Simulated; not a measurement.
# interstitial Ge in SiO2: molecular dynamics, part 3 of 4

Aim: see whether the interstitial stays in its void or moves on. The start is relaxed first. Runs: 300 steps of 1.5 fs under a Nosé-Hoover thermostat at 600 K; 300 steps of 1 fs under a Langevin thermostat at 840 K. The host cell (P4_12_12) has 24 atoms; the extra atom is the last.

DFT PBE+D3(BJ), plane waves, PAW, scalar-relativistic, no spin polarisation. Earlier steps stand in the parts before.

## Step 5: More of the same log: dynamics from the start

The COD cell was measured well above room temperature, so it is larger than a cold one.

Output, continued, shortened:

```text
WARN: dispersion: an atom stands within reach of a switch of its C6 between two reference coordination numbers of its element: through that C6 alone, e_disp changes by 0.025 eV or more while the distances to its neighbours run over a stretch of 0.05 Å that contains this geometry (sites [...]
md step     1: t =     1.50 fs  T =   583.7 K  F+E_penalty+E_count = -18486.10865721 eV  E_kin = 1.810716 eV  conserved = -18484.29795240 eV  (9 SCF iters)
[...]
  atom   1  Si    -3.54958796     0.19631668     0.05584632
  atom   2  Si     1.74916948     0.40008275    -0.53737831
  atom   3  Si    -0.86041697    -2.86762905     0.02419449
  atom   4  Si     0.18373665    -0.35112977     0.34742584
  atom   5  O      0.25549781     0.50104843    -0.07299820
  atom   6  O     -0.34906519    -0.19626342    -0.10100172
  atom   7  O      0.14871807     0.24174505     0.24951009
  atom   8  O      1.56846233     0.54907244    -1.28965884
[...]
--- MD trajectory: 300 steps, t = 0.0 → 450.0 fs ---
  final state: T = 607.0 K   F+E_penalty+E_count = -18484.63991643 eV   E_kin = 1.883076 eV
  conserved energy: peak-to-peak 2.252e-2 eV (9.009e-4 eV/atom) over 450.0 fs
```

It took 9.7 min on 1 thread of Arm Neoverse V2, shared host; peak memory 0.38 GiB.

## Step 6: What the atoms did

One step in 16; energies are changes from step 0; msd is the mean square displacement from the start, the centre of mass held:

| time (fs) | T (K) | potential energy change (meV/atom) | conserved energy change (meV/atom) | msd O (Å²) | msd Si (Å²) | msd Ge (Å²) |
| --- | --- | --- | --- | --- | --- | --- |
| 0.0 | 600 | 0.0 | 0.00 | 0.000 | 0.000 | 0.000 |
| 24.0 | 282 | 42.6 | 0.29 | 0.024 | 0.007 | 0.005 |
| 48.0 | 415 | 36.5 | 0.27 | 0.041 | 0.016 | 0.015 |
| 72.0 | 396 | 49.1 | 0.38 | 0.064 | 0.034 | 0.021 |
| 96.0 | 411 | 56.1 | 0.32 | 0.106 | 0.041 | 0.020 |
| 120.0 | 446 | 63.4 | 0.49 | 0.145 | 0.039 | 0.015 |
| 144.0 | 488 | 68.3 | 0.54 | 0.167 | 0.052 | 0.005 |
| 168.0 | 621 | 60.3 | 0.37 | 0.195 | 0.076 | 0.007 |
| 192.0 | 602 | 70.0 | 0.51 | 0.263 | 0.084 | 0.061 |
| 216.0 | 598 | 77.1 | 0.56 | 0.350 | 0.068 | 0.122 |
| 240.0 | 514 | 94.2 | 0.68 | 0.358 | 0.091 | 0.143 |
| 264.0 | 576 | 93.7 | 0.59 | 0.364 | 0.115 | 0.121 |
| 288.0 | 624 | 96.7 | 0.84 | 0.386 | 0.127 | 0.061 |
| 312.0 | 673 | 91.5 | 0.61 | 0.439 | 0.125 | 0.010 |
| 336.0 | 634 | 88.2 | 0.62 | 0.455 | 0.133 | 0.007 |
| 360.0 | 574 | 74.5 | 0.42 | 0.470 | 0.132 | 0.014 |
| 384.0 | 497 | 70.8 | 0.44 | 0.493 | 0.152 | 0.020 |
| 408.0 | 484 | 68.9 | 0.38 | 0.602 | 0.158 | 0.033 |
| 432.0 | 448 | 75.7 | 0.50 | 0.669 | 0.189 | 0.017 |
| 450.0 | 607 | 60.8 | 0.37 | 0.624 | 0.219 | 0.014 |

time (fs), T (K) and a bar:
```
      0.0        600 ####################
     19.5        337 ##
     39.0        300 
     58.5        407 #######
     78.0        376 #####
     97.5        394 ######
    117.0        487 ############
    136.5        504 ##############
    156.0        558 #################
    175.5        596 ####################
    195.0        586 ###################
    214.5        611 #####################
    235.5        643 #######################
    255.0        589 ###################
    274.5        673 #########################
    294.0        751 ##############################
    313.5        685 ##########################
    333.0        643 #######################
    352.5        510 ##############
    372.0        494 #############
    391.5        541 ################
    411.0        479 ############
    430.5        451 ##########
    450.0        607 ####################
```

Pair distribution over the second half of the run:

| r (Å) | g O–O | g Si–O | g Si–Si |
| --- | --- | --- | --- |
| 0.68 | 0.00 | 0.00 | 0.00 |
| 0.84 | 0.00 | 0.00 | 0.00 |
| 1.00 | 0.00 | 0.00 | 0.00 |
| 1.16 | 0.00 | 0.00 | 0.00 |
| 1.32 | 0.00 | 0.00 | 0.00 |
| 1.48 | 0.00 | 1.80 | 0.00 |
| 1.64 | 0.00 | 12.19 | 0.00 |
| 1.80 | 0.00 | 1.79 | 0.00 |
| 1.96 | 0.00 | 0.15 | 0.00 |
| 2.12 | 0.00 | 0.00 | 0.00 |
| 2.28 | 0.06 | 0.00 | 0.00 |
| 2.44 | 1.23 | 0.00 | 0.00 |
| 2.60 | 4.29 | 0.00 | 0.03 |
| 2.76 | 3.19 | 0.00 | 0.23 |
| 2.92 | 0.82 | 0.03 | 1.77 |
| 3.08 | 0.35 | 0.14 | 5.09 |
| 3.24 | 0.54 | 0.34 | 3.01 |
| 3.40 | 0.52 | 0.53 | 0.15 |

First peaks of g(r) that rise above 1 (not always the tallest), and, where a minimum follows, the mean number of second-named atoms round a first-named one up to the next minimum:

| pair | peak (Å) | height | minimum (Å) | neighbours |
| --- | --- | --- | --- | --- |
| O–O | 2.68 | 4.4 | 3.08 | 6.1 |
| Si–O | 1.64 | 12.2 | 2.20 | 4.0 |
| Si–Si | 3.08 | 5.1 | - | - |

Maxima of the velocity power spectrum (cm⁻¹, relative height; resolution about 150 cm⁻¹): 320 (100), 800 (39), 1040 (45).

## Step 7: Frames from the trajectory

Extended XYZ, with forces in eV/Å:

```xyz
25
Lattice="-4.988 -4.988 0.000 4.988 -4.988 0.000 0.000 0.000 6.970" Properties=species:S:1:pos:R:3:forces:R:3 pbc="T T T" time_fs=112.5 T=499 dE=1.3202
Si    1.727   -3.571    0.067    0.218    1.306   -0.021
Si    1.012   -0.958    1.724   -0.512   -1.559    0.716
Si   -1.460   -6.221    3.578   -0.723    0.367    0.281
Si    3.965   -4.178    4.718    0.953    1.441    0.667
O     1.759   -4.695    1.218   -0.475   -1.851    0.939
O    -3.064   -5.816    3.124    0.611   -0.460    0.260
O    -1.312   -5.335    4.939    0.222   -2.004    0.107
O     2.998   -3.774    6.064   -0.137    0.322   -0.304
O    -1.328   -7.800    3.739   -0.792   -0.083    0.354
O    -0.340   -5.738    2.530    1.366   -0.240   -1.727
O     1.778   -2.053    0.818    0.566   -0.156   -0.781
O     0.239   -3.662    6.445   -0.651   -0.309   -1.757
Si   -3.796   -3.537    0.060    1.466    0.745   -1.404
Si    0.975   -6.134    1.550    0.162    2.249    1.299
Si   -1.508   -1.736    3.215    1.171   -1.554    0.102
Si   -1.081   -3.850    5.461    0.417    1.802    0.246
O    -4.158   -4.356    1.396    0.296   -0.383    0.318
O     2.079   -7.015    2.425   -1.023    0.459   -0.389
O     3.264   -5.560    4.306   -0.908   -0.671   -0.353
O    -2.179   -3.451    6.636   -1.001    0.096    0.098
O    -0.824   -3.044    3.997   -0.477    0.906    1.081
O    -0.485   -1.556    1.968    0.595    0.835    0.115
O     0.598   -6.995    0.220    0.067   -0.210    0.407
O     0.492   -9.380    5.861   -0.978   -0.338   -0.448
Ge    1.251   -8.870    3.935   -0.434   -0.709    0.196
25
Lattice="-4.988 -4.988 0.000 4.988 -4.988 0.000 0.000 0.000 6.970" Properties=species:S:1:pos:R:3:forces:R:3 pbc="T T T" time_fs=225.0 T=610 dE=1.9546
Si    1.719   -3.588   -0.072   -0.957   -0.922   -0.032
Si    1.020   -1.258    1.810    2.232   -1.143   -1.720
Si   -1.300   -6.055    3.577   -0.915   -1.980    0.067
Si    4.080   -3.943    4.718   -1.549   -0.846   -1.081
O     1.858   -4.892    0.975   -0.189    0.775   -0.710
O    -2.978   -6.291    3.120    1.578    0.162    1.856
O    -1.247   -5.343    5.017    0.428    2.057    0.576
O     2.783   -3.495    5.704    0.649   -0.137    0.306
O    -0.639   -7.577    3.748   -1.016    0.898    0.218
O    -0.382   -5.361    2.431    0.326    0.189   -0.176
O     1.957   -2.280    0.841   -1.578    2.121    0.980
O     0.143   -3.592    6.394    1.560    0.026   -0.332
Si   -3.794   -3.567    0.196    0.105    0.851    1.508
Si    0.935   -6.008    1.703    0.778   -1.845   -1.535
Si   -1.609   -1.489    3.261   -1.020    1.781   -2.634
Si   -1.184   -3.658    5.468    0.005   -1.822    0.467
O    -4.012   -4.635    1.512    0.947    1.369   -1.742
O     1.997   -7.018    2.531   -0.586    1.138    0.313
O     2.995   -4.998    3.818    0.998   -0.168    0.437
O    -2.253   -3.375    6.653   -1.317   -0.086    0.568
O    -1.132   -2.452    4.382    1.233   -1.841    1.821
O    -0.516   -1.543    1.983   -1.296   -1.144    1.156
O     0.432   -7.161    0.579    0.359    0.836    0.765
O     0.365   -9.126    5.940   -1.288   -1.258   -1.124
Ge    1.271   -9.350    3.837    0.512    0.992    0.048
25
Lattice="-4.988 -4.988 0.000 4.988 -4.988 0.000 0.000 0.000 6.970" Properties=species:S:1:pos:R:3:forces:R:3 pbc="T T T" time_fs=337.5 T=633 dE=2.1830
Si    1.621   -3.541   -0.039    2.347    0.210    0.769
Si    1.180   -1.358    1.990   -1.236    2.600    0.966
Si   -1.259   -6.132    3.562    1.415    3.593    0.348
Si    3.922   -4.120    4.652    1.460    2.490    1.064
O     1.601   -4.871    0.846   -0.627   -2.309    0.761
O    -2.882   -5.966    3.366   -1.479    0.089   -0.317
O    -0.718   -5.086    4.811   -1.085   -0.535   -0.980
O     2.838   -3.693    5.884    0.109   -0.181   -0.679
O    -1.122   -7.644    3.761    1.025   -1.653    1.129
O    -0.427   -5.671    2.190   -0.503   -0.242    1.489
O     2.056   -2.316    1.100   -0.463   -1.201   -1.625
O     0.239   -3.170    6.280   -0.202    0.228    0.406
Si   -3.882   -3.888    0.142    1.179    2.421    0.395
Si    0.905   -6.263    1.476   -0.304    1.544   -1.836
Si   -1.643   -1.410    3.201   -0.070   -3.138    1.600
Si   -1.113   -3.627    5.528   -1.572   -0.361    0.116
O    -4.015   -4.722    1.486    0.060   -2.273    1.444
O     2.087   -7.021    2.309    0.063    0.441    0.968
O     3.019   -4.893    3.540   -1.273   -0.706    0.087
O    -2.288   -3.782    6.754    1.149    0.176   -1.207
O    -1.266   -2.273    4.636   -0.973    1.384   -1.574
O    -0.372   -1.776    2.328    2.486   -0.273   -1.319
O     0.367   -7.418    0.442    1.036    0.587    0.274
O     0.266   -9.450    5.944   -1.532   -1.697   -2.761
Ge    1.320   -8.915    3.883   -1.011   -1.195    0.480
25
Lattice="-4.988 -4.988 0.000 4.988 -4.988 0.000 0.000 0.000 6.970" Properties=species:S:1:pos:R:3:forces:R:3 pbc="T T T" time_fs=450.0 T=607 dE=1.5201
Si    1.766   -3.579    0.031   -3.550    0.196    0.056
Si    1.128   -1.376    2.058    1.749    0.400   -0.537
Si   -1.126   -5.880    3.561   -0.860   -2.868    0.024
Si    3.917   -3.950    4.618    0.184   -0.351    0.347
O     1.661   -4.973    0.871    0.256    0.501   -0.073
O    -2.811   -6.021    3.346   -0.349   -0.196   -0.101
O    -0.743   -4.645    4.465    0.149    0.242    0.249
O     2.811   -3.900    5.899    1.569    0.549   -1.290
O    -0.771   -7.382    4.227   -0.256    1.968    0.004
O    -0.517   -5.965    2.087    1.620    0.629   -0.496
O     1.944   -2.240    0.962    0.508   -0.903    0.273
O     0.196   -3.289    6.424    1.411    0.058    0.113
Si   -3.905   -4.007    0.038    1.978    1.065    1.140
Si    1.005   -6.301    1.433   -2.129   -0.229    0.218
Si   -1.637   -1.299    3.354   -0.168   -1.205   -0.426
Si   -1.150   -3.454    5.540    0.712   -1.379    1.205
O    -4.209   -4.949    1.359    0.374    1.753   -0.924
O     2.038   -6.902    2.525    0.624   -0.155    0.164
O     2.856   -4.731    3.551    0.797   -0.757    0.152
O    -2.244   -3.944    6.668   -1.535   -0.029    0.003
O    -1.515   -2.100    4.792   -0.242    1.669   -0.574
O    -0.279   -1.888    2.527   -2.277   -0.430    1.097
O     0.546   -7.474    0.383    0.832   -0.122   -0.017
O     0.291   -9.543    5.752   -0.976   -0.608   -1.037
Ge    1.245   -9.064    3.801   -0.419    0.201    0.429
```

Reading of run 1. Against a set 600 K the second half averages 590 K with a spread of 97 K (in equilibrium 25 atoms would scatter by about 100 K, over a far longer run). The conserved energy strays from its start by at most 0.90 meV/atom, 1.4 % of the mean kinetic energy, so a step of 1.5 fs is short enough over this time. By the end 2 of 25 atoms (2 O) stand more than 1.13 Å from where they began, which a hop, a wide rattle in a roomy site or the turn of a group can give. The interstitial Ge25 strays up to 0.44 Å from where this run began and ends 0.13 Å from it (the host's drift taken out), so it has kept its site.

## Step 8: Run 2

300 steps of 1 fs under a Langevin thermostat at 840 K, starting from the last frame of an earlier run, with new velocities.

Contents of input.yaml:

```yaml
crystal:
  lattice:
    - [-4.9877, -4.9877, 0.0]
    - [4.9877, -4.9877, 0.0]
    - [0.0, 0.0, 6.9697]
  atoms:
    - { symbol: Si, position: [0.18173495, 0.53574701, 0.0044167] }
    - { symbol: Si, position: [0.02490362, 0.25104975, 0.29535674] }
    - { symbol: Si, position: [0.70228841, 0.47662016, 0.51086616] }
    - { symbol: Si, position: [0.0032352, 0.78867616, 0.6626444] }
    - { symbol: O, position: [0.33194832, 0.66503743, 0.12489429] }
    - { symbol: O, position: [0.8852901, 0.32178593, 0.48012937] }
    - { symbol: O, position: [0.54007788, 0.39117416, 0.64066817] }
    - { symbol: O, position: [0.10921228, 0.6727498, 0.84633385] }
    - { symbol: O, position: [0.81734642, 0.66266546, 0.60644932] }
    - { symbol: O, position: [0.64976234, 0.54618154, 0.29942581] }
    - { symbol: O, position: [0.0296107, 0.41946483, 0.13799536] }
    - { symbol: O, position: [0.31007287, 0.3494208, 0.92169913] }
    - { symbol: Si, position: [0.79315149, 0.01027623, 0.00541951] }
    - { symbol: Si, position: [0.53083891, 0.73236544, 0.20561189] }
    - { symbol: Si, position: [0.29430147, -0.03386702, 0.48119293] }
    - { symbol: Si, position: [0.4614851, 0.23092837, 0.79493205] }
    - { symbol: O, position: [0.91799091, 0.07417819, 0.19504585] }
    - { symbol: O, position: [0.48759095, 0.89628031, 0.36221275] }
    - { symbol: O, position: [0.18798312, 0.76051725, 0.50952971] }
    - { symbol: O, position: [0.62033177, 0.17033757, 0.95666154] }
    - { symbol: O, position: [0.36231909, 0.05867706, 0.68754864] }
    - { symbol: O, position: [0.21719499, 0.16123144, 0.36263551] }
    - { symbol: O, position: [0.69453068, 0.804023, 0.05493018] }
    - { symbol: O, position: [0.9275248, 0.98581868, 0.82528718] }
    - { symbol: Ge, position: [0.78386258, 1.03341905, 0.54541757] }
basis:
  ecutwfc: 420.0
kpoints:
  mp_grid: { grid: [1, 1, 1] }
hamiltonian:
  xc: pbe
  dispersion: d3bj
  pseudopotentials: { kind: paw, paw: { folder: soft_1 } }
scf:
  occupations: { method: fermi_dirac, width: 0.05 }
  lower_state_search: "off"
md:
  timestep: 1
  n_steps: 300
  ensemble: nvt_langevin
  temperature: 840.0
  initial_velocities: maxwell_boltzmann
  seed: 726822
  friction: 0.005
```

The run is started by

```sh
$ dft run input.yaml --threads 1 --pin off --max-ram 3072MiB --backend cpu --events-out ev --progress --plain --runs-dir out
```

The log of the run, shortened:

```text
Warning: md: disabling space-group detection — thermal motion breaks the input geometry's symmetry, so no spatial operation reduces the k-mesh or symmetrises the density; time reversal is kept, so that k and −k are solved as one point where they differ and the mesh holds both, and exact [...]
Warning: RAYON_NUM_THREADS=1 ignored (pool sized by the plan → 1); use --threads N
[...]
[... 5 set-up lines as earlier in the session ...]
[...]
Crystal: 25 atoms, lattice volume = 346.773 Å³
[...]
Bands: 96, of which v1, the nominal top of the filled ones, is band 71 counted from 1 (70 counted from 0)
[... 1 set-up line as earlier in the session ...]
k-points: 1
[...]
SCF iter   1: F=—  HF=-18497.693498 eV  |F-HF|=—  |Δ(HF+E_count)|=         —  Δρ=1.12e-1  dr2=4.37e1  ethr=3.10e-3  ⟨swp⟩=6.0  Hψ=423  notcnv=0  defer=7
[...]
WARN: dispersion: an atom stands within reach of a switch of its C6 between two reference coordination numbers of its element: through that C6 alone, e_disp changes by 0.025 eV or more while the distances to its neighbours run over a stretch of 0.05 Å that contains this geometry (sites [...]
md step     0: t =     0.00 fs  T =   806.4 K  F+E_penalty+E_count = -18484.63991627 eV  E_kin = 2.605882 eV  (12 SCF iters)
[...]
SCF iter   7: F=—  HF=-18484.654827 eV  |F-HF|=—  |Δ(HF+E_count)|=   4.43e-7  Δρ=6.98e-6  dr2=1.42e-7  ethr=6.20e-10  ⟨swp⟩=2.0  Hψ=146  notcnv=0
```

## Step 9: The output, continued: dynamics from the last frame of the run before

Output, continued, shortened:

```text
SCF iter   8: F=-18484.654827 eV  HF=-18484.654827 eV  |F-HF|=4.84e-10  |Δ(HF+E_count)|=   2.37e-8  Δρ=2.54e-6  dr2=1.92e-8  ethr=1.76e-11  ⟨swp⟩=5.0  Hψ=357  notcnv=0
WARN: dispersion: an atom stands within reach of a switch of its C6 between two reference coordination numbers of its element: through that C6 alone, e_disp changes by 0.025 eV or more while the distances to its neighbours run over a stretch of 0.05 Å that contains this geometry (sites [...]
Fermi energy:    6.647929 eV
[...]
--- Forces (eV/Å), atoms counted from 1 ---
  atom   1  Si    -1.26439657    -0.70139478    -1.48179425
  atom   2  Si    -0.86350894     1.16225938    -0.03937509
  atom   3  Si    -1.39947259    -0.06964343     0.52073929
  atom   4  Si     2.08894795     0.26478036    -3.28710418
  atom   5  O     -1.05865299     1.32704072    -0.40474599
  atom   6  O     -0.20765820     0.27750269    -0.24331816
  atom   7  O      0.40713880     0.31690561    -0.40226150
  atom   8  O      0.18666125     1.56186295     0.44351375
[...]
--- MD trajectory: 300 steps, t = 0.0 → 300.0 fs ---
  final state: T = 778.4 K   F+E_penalty+E_count = -18484.50624813 eV   E_kin = 2.515279 eV
```

Wall time 10 min (1 thread of Arm Neoverse V2, shared host); peak memory 0.38 GiB.

## Step 10: Frames and traces

The trajectory, every 16 steps (energies from step 0); msd is the mean square displacement from the start, the centre of mass held:

| time (fs) | T (K) | potential energy change (meV/atom) | msd O (Å²) | msd Si (Å²) | msd Ge (Å²) |
| --- | --- | --- | --- | --- | --- |
| 0.0 | 806 | 0.0 | 0.000 | 0.000 | 0.000 |
| 16.0 | 807 | 24.0 | 0.026 | 0.014 | 0.000 |
| 32.0 | 591 | 43.5 | 0.075 | 0.022 | 0.003 |
| 48.0 | 870 | 23.6 | 0.099 | 0.033 | 0.009 |
| 64.0 | 740 | 31.9 | 0.127 | 0.035 | 0.019 |
| 80.0 | 521 | 45.8 | 0.165 | 0.042 | 0.029 |
| 96.0 | 713 | 26.3 | 0.174 | 0.066 | 0.039 |
| 112.0 | 778 | 21.5 | 0.198 | 0.105 | 0.046 |
| 128.0 | 703 | 29.8 | 0.223 | 0.139 | 0.053 |
| 144.0 | 717 | 25.2 | 0.264 | 0.147 | 0.059 |
| 160.0 | 661 | 31.9 | 0.318 | 0.128 | 0.070 |
| 176.0 | 765 | 19.2 | 0.331 | 0.131 | 0.101 |
| 192.0 | 828 | 2.1 | 0.328 | 0.133 | 0.145 |
| 208.0 | 819 | -3.1 | 0.340 | 0.155 | 0.170 |
| 224.0 | 685 | 17.7 | 0.367 | 0.193 | 0.160 |
| 240.0 | 668 | 21.3 | 0.394 | 0.204 | 0.127 |
| 256.0 | 803 | 7.8 | 0.444 | 0.172 | 0.095 |
| 272.0 | 670 | 18.9 | 0.484 | 0.165 | 0.101 |
| 288.0 | 702 | 19.4 | 0.472 | 0.176 | 0.143 |
| 300.0 | 778 | 5.3 | 0.463 | 0.187 | 0.197 |

time (fs), T (K) and a bar:
```
      0.0        806 #########################
     13.0        766 ####################
     26.0        595 #
     39.0        674 ##########
     52.0        839 #############################
     65.0        716 ###############
     78.0        586 
     91.0        850 ##############################
    104.0        790 #######################
    117.0        630 #####
    130.0        651 #######
    143.0        688 ############
    157.0        594 #
    170.0        660 ########
    183.0        623 ####
    196.0        766 ####################
    209.0        791 #######################
    222.0        699 #############
    235.0        610 ###
    248.0        800 ########################
    261.0        715 ###############
    274.0        685 ###########
    287.0        677 ##########
    300.0        778 ######################
```

Pair distribution over the second half of the run:

| r (Å) | g O–O | g Si–O | g Si–Si |
| --- | --- | --- | --- |
| 0.68 | 0.00 | 0.00 | 0.00 |
| 0.84 | 0.00 | 0.00 | 0.00 |
| 1.00 | 0.00 | 0.00 | 0.00 |
| 1.16 | 0.00 | 0.00 | 0.00 |
| 1.32 | 0.00 | 0.00 | 0.00 |
| 1.48 | 0.00 | 2.01 | 0.00 |
| 1.64 | 0.00 | 11.74 | 0.00 |
| 1.80 | 0.00 | 2.12 | 0.00 |
| 1.96 | 0.00 | 0.08 | 0.00 |
| 2.12 | 0.00 | 0.00 | 0.00 |
| 2.28 | 0.13 | 0.00 | 0.00 |
| 2.44 | 1.28 | 0.00 | 0.00 |
| 2.60 | 4.12 | 0.00 | 0.00 |
| 2.76 | 3.34 | 0.01 | 0.41 |
| 2.92 | 0.73 | 0.03 | 2.23 |
| 3.08 | 0.27 | 0.08 | 5.11 |
| 3.24 | 0.48 | 0.30 | 2.44 |
| 3.40 | 0.47 | 0.72 | 0.25 |

First peaks of g(r) that rise above 1 (not always the tallest), and, where a minimum follows, the mean number of second-named atoms round a first-named one up to the next minimum:

| pair | peak (Å) | height | minimum (Å) | neighbours |
| --- | --- | --- | --- | --- |
| O–O | 2.68 | 4.5 | 3.08 | 6.0 |
| Si–O | 1.64 | 11.7 | 2.04 | 4.0 |
| Si–Si | 3.08 | 5.1 | - | - |

Maxima of the velocity power spectrum (cm⁻¹, relative height; resolution about 220 cm⁻¹): 280 (100), 970 (36).

(Continued in part 4 of 4.)
